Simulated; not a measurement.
# ZrIn2S2: properties of a relaxed candidate

The task, for ZrIn2S2: repeat the electronic structure at other levels of theory.

Method: DFT PBE, scalar-relativistic, plane waves, PAW, unless a step names another level.

3 further runs of the same task are left out: 1 that didn't finish, 2 set aside as unsound or not needed. Runs told in other sessions of the task aren't counted.

**1. The system as given**

It takes space group P-3m1 (No. 164, trigonal). The conventional cell has a = 3.548 Å, b = 3.548 Å, c = 11.205 Å, α = 90.00°, β = 90.00°, γ = 120.00°. Around Zr (site symmetry -3m) lie 6 S at 2.58 Å. In (site symmetry 3m) has 3 S at 3.35 Å and 9 In at 3.45 to 3.55 Å in its first shell of neighbours. S (site symmetry 3m) is surrounded by 3 Zr at 2.58 Å and 3 In at 3.35 Å.

Coordinates:

```cif
data_structure
_symmetry_space_group_name_H-M 'P-3m1'
_symmetry_Int_Tables_number 164
_cell_length_a 3.5478
_cell_length_b 3.5478
_cell_length_c 11.2050
_cell_angle_alpha 90.000
_cell_angle_beta 90.000
_cell_angle_gamma 120.000
_cell_volume 122.14
loop_
_atom_site_label
_atom_site_type_symbol
_atom_site_symmetry_multiplicity
_atom_site_Wyckoff_symbol
_atom_site_fract_x
_atom_site_fract_y
_atom_site_fract_z
_atom_site_occupancy
Zr1 Zr 1 a 0.00000 0.00000 0.00000 1
In1 In 2 d 0.33333 0.66667 0.37632 1
S1 S 2 d 0.33333 0.66667 0.86030 1
```

It is the end of an earlier relaxation with the same method, from a database cell with other species swapped in; it needn't be the stable form of this composition. At a tolerance of 0.05 Å it has space group P-3m1 (No. 164); it has 24.43 Å³/atom, an uncorrected energy of -0.87 eV/atom over the elements and, on its mesh, gap none (metal).

**2. Level of theory: PBEsol**

The input, input.yaml:

```yaml
crystal:
  lattice:
    - [3.5477805685, 0.0, 0.0]
    - [-1.7738902843, 3.0724680994, 0.0]
    - [0.0, 0.0, 11.2050491668]
  atoms:
    - { symbol: Zr, position: [0.0, 0.0, 0.0] }
    - { symbol: In, position: [0.3333333333, 0.6666666667, 0.3763203868] }
    - { symbol: In, position: [0.6666666667, 0.3333333333, 0.6236796132] }
    - { symbol: S, position: [0.3333333333, 0.6666666667, 0.8602973296] }
    - { symbol: S, position: [0.6666666667, 0.3333333333, 0.1397026704] }
basis:
  ecutwfc: 420
kpoints:
  mp_grid: { grid: [12, 12, 4] }
  band_path:
    path:
      - [[0.0, 0.0, 0.0], [0.5, 0.0, 0.0], [0.33333333, 0.33333333, 0.0], [0.0, 0.0, 0.0], [0.0, 0.0, 0.5], [0.5, 0.0, 0.5], [0.33333333, 0.33333333, 0.5], [0.0, 0.0, 0.5]]
      - [[0.5, 0.0, 0.5], [0.5, 0.0, 0.0]]
      - [[0.33333333, 0.33333333, 0.5], [0.33333333, 0.33333333, 0.0]]
    npoints: 14
hamiltonian:
  xc: pbesol
scf:
  occupations: { method: gaussian, width: 0.1 }
  n_extra_bands: 12
output:
  forces: true
  stress: true
  eigenvalues: true
  populations: true
  dos: { projected: true, de: 0.02, nscf_kmesh: { grid: [15, 15, 5] } }
  bader: true
```

Launch:

```console
dft run input.yaml --threads 1 --pin off --max-ram 2560MiB --backend cpu --events-out ev --progress --plain --runs-dir out
```

The log of the run:

```text
Warning: RAYON_NUM_THREADS=1 ignored (pool sized by the plan → 1); use --threads N
scf.n_extra_bands = 12 over 25 filled bands (N_el = 50.0): the run solves 37 bands
Engine: dft, aarch64-unknown-linux-gnu
Pseudopotentials: kind: paw
Pseudopotential: Zr, paw, valence charge 12, recommended cutoff 420 eV (normal), Zr.paw
Pseudopotential: In, paw, valence charge 13, recommended cutoff 420 eV (normal), In.paw
Pseudopotential: S, paw, valence charge 6, recommended cutoff 420 eV (normal), S.paw
Functional definition: PBEsol
  exchange = pbesol_x
  correlation = pbesol_c
Crystal: 5 atoms, lattice volume = 122.140 Å³
Basis set: ecut = 420 eV, 2371 PW (Γ), exchange–correlation on 48×48×150 points (8 copies of the dense FFT grid, shifted against one another)
Bands: 37, of which v1, the nominal top of the filled ones, is band 25 counted from 1 (24 counted from 0)
Symmetry: 12 space group operations
Space group: P-3m1 (ITA 164), of the structure as read, at distance tolerance 5.0e-5 Å
k-points: 69 of 576
Non-local potential: Zr, projectors of the file, l = 0: 3, l = 1: 2, l = 2: 2, l = 3: 2
Non-local potential: In, projectors of the file, l = 0: 2, l = 1: 2, l = 2: 2, l = 3: 2
Non-local potential: S, projectors of the file, l = 0: 2, l = 1: 2, l = 2: 2
PAW form: soft (Blöchl's): semilocal exchange-correlation on the pseudo side does not see the compensation charge
PAW frozen core: Zr, regenerated for the run's functional, and the local potential with it (the file was generated under x = pbe(κ = 0.804, μ = 0.2195149727645171), c = pbe(β = 0.06672455060314922))
PAW frozen core: In, regenerated for the run's functional, and the local potential with it (the file was generated under x = pbe(κ = 0.804, μ = 0.2195149727645171), c = pbe(β = 0.06672455060314922))
PAW frozen core: S, regenerated for the run's functional, and the local potential with it (the file was generated under x = pbe(κ = 0.804, μ = 0.2195149727645171), c = pbe(β = 0.06672455060314922))
PAW one-centre angular grid: Zr, 590 points (default); XC on 64 Gauss nodes
PAW one-centre angular grid: In, 590 points (default); XC on 64 Gauss nodes
PAW one-centre angular grid: S, 110 points (default); XC on 64 Gauss nodes
Initial density: superposition of atomic densities (neutral atoms: chi_scale 0, normalization atom), corrected by the library's trained network
Initial wavefunctions: pseudopotential atomic-orbital guess
Functional: x = pbesol(κ = 0.804, μ = 0.12345679012345678), c = pbesol(β = 0.046)
SCF iter   1: F=—  HF=-16953.652818 eV  |F-HF|=—  |Δ(HF+E_count)|=         —  Δρ=4.39e-3  dr2=8.31e-2  ethr=1.77e-3  ⟨swp⟩=6.1  Hψ=11893  notcnv=0  defer=61
preconditioner: auto → Kerker (q_TF=auto, 2.351 Å⁻¹)  [metal: Δε(μ)=0.019 eV  Ē_g=13.472 eV  σ=0.100 eV  W_gap=0.11  n_scr=38 (ndim 8)  ℏωp=21.8 eV  f_vac=0.000  D(μ)=3.29/eV (n_scr^D=24)]
SCF iter   2: F=—  HF=-16953.642296 eV  |F-HF|=—  |Δ(HF+E_count)|=   1.05e-2  Δρ=2.13e-3  dr2=2.57e-2  ethr=1.66e-4  ⟨swp⟩=1.0  Hψ=3105  notcnv=0  defer=87
SCF iter   3: F=—  HF=-16953.639065 eV  |F-HF|=—  |Δ(HF+E_count)|=   3.23e-3  Δρ=4.83e-4  dr2=6.33e-4  ethr=5.15e-5  ⟨swp⟩=1.2  Hψ=2264  notcnv=0  defer=87
SCF iter   4: F=—  HF=-16953.639009 eV  |F-HF|=—  |Δ(HF+E_count)|=   5.64e-5  Δρ=1.57e-4  dr2=8.35e-5  ethr=1.27e-6  ⟨swp⟩=2.2  Hψ=3003  notcnv=0  defer=87
SCF iter   5: F=—  HF=-16953.638971 eV  |F-HF|=—  |Δ(HF+E_count)|=   3.84e-5  Δρ=4.86e-5  dr2=8.10e-6  ethr=1.67e-7  ⟨swp⟩=2.4  Hψ=3195  notcnv=0  defer=87
SCF iter   6: F=—  HF=-16953.638971 eV  |F-HF|=—  |Δ(HF+E_count)|=   6.37e-8  Δρ=1.67e-5  dr2=9.06e-7  ethr=1.62e-8  ⟨swp⟩=2.0  Hψ=2893  notcnv=0  defer=87
SCF iter   7: F=—  HF=-16953.638971 eV  |F-HF|=—  |Δ(HF+E_count)|=   2.87e-8  Δρ=7.80e-6  dr2=1.39e-7  ethr=1.81e-9  ⟨swp⟩=2.0  Hψ=3106  notcnv=0  defer=87
SCF iter   8: F=-16953.638971 eV  HF=-16953.638971 eV  |F-HF|=2.22e-9  |Δ(HF+E_count)|=   3.28e-8  Δρ=1.58e-6  dr2=6.03e-9  ethr=2.00e-10  ⟨swp⟩=9.4  Hψ=10609  notcnv=0
SCF 1 converged in 8 iterations: F = -16953.638971 eV  dr2 = 6.03e-9
NSCF: frozen V_eff on 129 k-points
NSCF: frozen V_eff on 119 k-points
SCF converged after 8 iterations
Free energy (F): -16953.638971 eV
Harris-Foulkes:  -16953.638971 eV  (|F-HF|=2.22e-9)
Internal energy: -16953.623089 eV  (E = F + TS)
E sigma→0 (E₀):  -16953.631030 eV
Entropy (-TS):   -0.015882 eV (-3.176 meV/atom)
Fermi energy:    8.957315 eV
--- Per-component energies (eV) ---
  E_band       = -222.822832
  E_kinetic    = 1026.702371
  E_local      = -3401.192365  (includes V_loc(G=0)·N_el)
  E_nonlocal   = 872.006208
  E_hartree    = 1265.239871
  E_xc         = -780.601841
  E_vxc        = -565.426849  (∫ρ·V_xc dr)
  E_paw        = -12229.165733  (= ΣΔE_a)
  E_vpaw       = -685.392103  (= ΣTr[D̂ρ^β])
  E_aug_tail   = 0.000077  (compensation charges beyond the density's cutoff)
  E_ewald      = -3707.373102
  E_core_change = 0.761424  (= ΣΔE_core)
  E_smearing   = -0.015882  (= −TS)
  E_closure    = 0.000000  (closes the sum)
  Σ components = -16953.638971   (vs F -16953.638971, Δ=0.00e0)
--- Forces (eV/Å), atoms counted from 1 ---
  atom   1  Zr     0.00000000     0.00000000     0.00000000
  atom   2  In     0.00000000    -0.00000000    -0.00972466
  atom   3  In    -0.00000000     0.00000000     0.00972466
  atom   4  S      0.00000000    -0.00000000     0.12775952
  atom   5  S     -0.00000000     0.00000000    -0.12775952
  max |Σ_I F_I| component: 4.63e-18 eV/Å
--- Stress (GPa, compression-positive) ---
       -3.098928      -0.000000      -0.000000
       -0.000000      -3.098928       0.000000
       -0.000000       0.000000      -3.091568
  P = ⅓ Tr σ = -3.0965 GPa (-30.965 kbar)
--- Band table (eV; the first three rows and the last of 69) ---
  k-point 0: bands = ["-40.4780", "-18.5983", "-18.4296", "-18.4296", "-5.6988", "-5.6799", "-5.6275", "-5.6275", "-5.6215", "-5.6215", "-5.5548", "-5.5548", "-5.4908", "-5.4908", "-4.9191", "-3.9904", "0.8143", "2.9454", "3.4923", "5.5854", "5.5854", "7.0345", "7.7819", "7.7819", "8.4604", "9.7495", "9.7495", "10.7164", "12.5959", "12.5959", "13.6571", "14.5232", "14.9262", "16.2977", "16.2977", "16.7044", "16.7044"]
  k-point 1: bands = ["-40.4780", "-18.5983", "-18.4296", "-18.4296", "-5.7014", "-5.6767", "-5.6275", "-5.6275", "-5.6215", "-5.6215", "-5.5548", "-5.5548", "-5.4908", "-5.4908", "-4.9199", "-3.9910", "0.8738", "2.5043", "4.1319", "5.5854", "5.5854", "6.3438", "7.7817", "7.7817", "9.1591", "9.7495", "9.7495", "10.5975", "12.5991", "12.5991", "13.4701", "13.7861", "15.9044", "16.1424", "16.1424", "16.9690", "16.9690"]
  k-point 2: bands = ["-40.4780", "-18.5983", "-18.4296", "-18.4296", "-5.7034", "-5.6740", "-5.6275", "-5.6275", "-5.6215", "-5.6215", "-5.5548", "-5.5548", "-5.4908", "-5.4908", "-4.9208", "-3.9917", "0.9446", "2.2409", "4.8414", "5.5646", "5.5854", "5.5854", "7.7816", "7.7816", "9.7496", "9.7496", "10.0365", "10.1472", "12.6024", "12.6024", "13.0324", "13.7227", "16.0464", "16.0464", "16.4965", "17.2635", "17.2635"]
  k-point 68: bands = ["-40.4443", "-18.6772", "-18.6772", "-18.5026", "-5.6893", "-5.6652", "-5.6652", "-5.5641", "-5.5641", "-5.5467", "-5.5293", "-5.5144", "-5.4918", "-5.4918", "-3.6068", "-3.6068", "4.0805", "4.0805", "4.3568", "5.2038", "5.2038", "5.5888", "6.0408", "6.0408", "8.1842", "9.3034", "9.3034", "9.9268", "10.6394", "10.6394", "10.8783", "12.9837", "12.9837", "14.1495", "14.1495", "15.1072", "16.0839"]
--- Löwdin populations: 5 sites ---
  site symbol       q [e]
     0     Zr     11.4121
     1     In     12.9220
     2     In     12.9220
     3      S      6.2827
     4      S      6.2827
  spilling = 0.003570 (of n_electrons = 50.000000)
--- Bader charges: 5 sites ---
  site symbol  charge [e]  shift [e]
     0     Zr      1.8620     0.0012
     1     In      0.2129     0.0000
     2     In      0.2130     0.0000
     3      S     -1.1440     0.0006
     4      S     -1.1440     0.0006
  estimated error of the sums over rays = 9.6e-4 e
```

Wall time 59 s (1 thread of Arm Neoverse V2, shared host); peak memory 0.62 GiB.

Site by site:

```
atom  Löwdin electrons  Bader charge (e)  Bader volume (Å³)
 Zr1             11.41             +1.86               13.2
 In2             12.92             +0.21               29.4
 In3             12.92             +0.21               29.4
  S4              6.28             -1.14               25.1
  S5              6.28             -1.14               25.1
```

The Löwdin counts miss 0.18 of the 50 electrons, which the atomic orbitals do not span, so they are no charges.

From bands.tsv, the levels nearest the Fermi level at the path's corners, in eV from the Fermi level:

| point | band 22 | band 23 | band 24 | band 25 | band 26 | band 27 | band 28 | band 29 |
| --- | --- | --- | --- | --- | --- | --- | --- | --- |
| Γ | -1.92 | -1.18 | -1.18 | -0.50 | 0.79 | 0.79 | 1.76 | 3.64 |
| M | -3.29 | -2.73 | -2.11 | -1.43 | -0.62 | -0.10 | 2.87 | 3.04 |
| K | -3.33 | -2.85 | -2.85 | -0.89 | 0.11 | 0.11 | 1.17 | 1.87 |
| Γ | -1.92 | -1.18 | -1.18 | -0.50 | 0.79 | 0.79 | 1.76 | 3.64 |
| A | -3.37 | -1.18 | -1.18 | 0.79 | 0.79 | 1.08 | 1.19 | 3.65 |
| L | -3.48 | -3.00 | -2.10 | -0.73 | -0.62 | -0.49 | 2.56 | 2.87 |
| H | -3.37 | -2.92 | -2.92 | -0.77 | 0.35 | 0.35 | 0.97 | 1.68 |
| A | -3.37 | -1.18 | -1.18 | 0.79 | 0.79 | 1.08 | 1.19 | 3.65 |
| L | -3.48 | -3.00 | -2.10 | -0.73 | -0.62 | -0.49 | 2.56 | 2.87 |
| M | -3.29 | -2.73 | -2.11 | -1.43 | -0.62 | -0.10 | 2.87 | 3.04 |
| H | -3.37 | -2.92 | -2.92 | -0.77 | 0.35 | 0.35 | 0.97 | 1.68 |
| K | -3.33 | -2.85 | -2.85 | -0.89 | 0.11 | 0.11 | 1.17 | 1.87 |

Counts of states by energy window (eV from the Fermi level), total and by projection:

```
from  to  total  Zr 4d  In 5s  In 5p  S 3p
  -8  -7   0.45   0.00   0.27   0.14  0.03
  -7  -6   0.70   0.03   0.31   0.23  0.11
  -6  -5   2.36   0.30   0.51   0.36  1.06
  -5  -4   3.28   0.44   0.36   0.40  1.87
  -4  -3   4.84   0.96   0.58   0.26  2.85
  -3  -2   3.70   0.32   0.73   0.22  2.31
  -2  -1   0.83   0.09   0.04   0.12  0.56
  -1   0   1.74   0.39   0.16   0.97  0.14
   0   1   3.00   1.15   0.30   1.08  0.31
   1   2   2.62   1.10   0.18   0.88  0.30
   2   3   3.31   1.57   0.14   1.09  0.30
   3   4   4.18   1.56   0.12   1.46  0.56
   4   5   2.71   0.54   0.10   1.26  0.32
   5   6   3.33   0.62   0.06   1.18  0.40
```

A further 32 or so states lie below the table's range.

**3. Comparison of the levels of theory**

```
 level  gap (eV)  pressure (GPa)  CPU time  against the first
   PBE      0.00             0.0      60 s                × 1
PBEsol      0.00            -3.1      59 s             × 0.99
```

All at the geometry relaxed with the first.

**4. What came out**

| quantity | value |
| --- | --- |
| gap (PBEsol) | none (metal) |
| states at the Fermi level (PBEsol) | 3.81 per eV per cell |
| Bader charges (PBEsol) | Zr +1.86, In +0.21, S -1.14 e |

All levels find a metal. At this fixed cell PBEsol gives -3.1 GPa, so it would relax to a smaller volume.
